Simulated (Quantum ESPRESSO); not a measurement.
The system is ZrB.

```
CELL_PARAMETERS angstrom
0.00000 2.32500 2.32500
2.32500 0.00000 2.32500
2.32500 2.32500 0.00000
ATOMIC_POSITIONS crystal
Zr 0.00000 0.00000 0.00000
B 0.50000 0.50000 0.50000
```

Base run:

```yaml
Program: Quantum ESPRESSO 7.5
Functional: PBEsol
Potentials_or_basis: GBRV 1.5 PBEsol
Cutoff: 612 eV
Density_cutoff: 4898 eV
k_mesh: 10 × 10 × 10
Occupations: fermi-dirac, width 0.05 eV
Spin: no spin polarisation
Hubbard_terms: Zr d U = 3 eV
```

Its results: band gap on the k mesh none (metal or under the smearing width); pressure 34.4 GPa.

**Question.** The run is repeated on the same cell with these changes: hubbard terms from Zr d U = 3 eV to Zr d U = 1 eV. What comes out?

**Answer.** Band gap on the k mesh none (metal or under the smearing width); pressure 30.6 GPa.

Caveats: the pressure on the cell as given is tens of GPa; U without spin polarisation on a metal has little footing; the U is typed as a test and isn't derived for this compound.

Not every run made on this cell is shown here.

Time and hardware: of two timed runs behind this (PBEsol+U single point; inputs of 2 atoms), the shorter took 8 s of wall time and the longer 8.7 s, on 2 MPI ranks of Intel Xeon Platinum 8375C (Ice Lake). Launch command: `OMP_NUM_THREADS=1 mpirun -n 2 pw.x -nk 2 -in pw.in > pw.out`. The hosts were shared with other jobs.
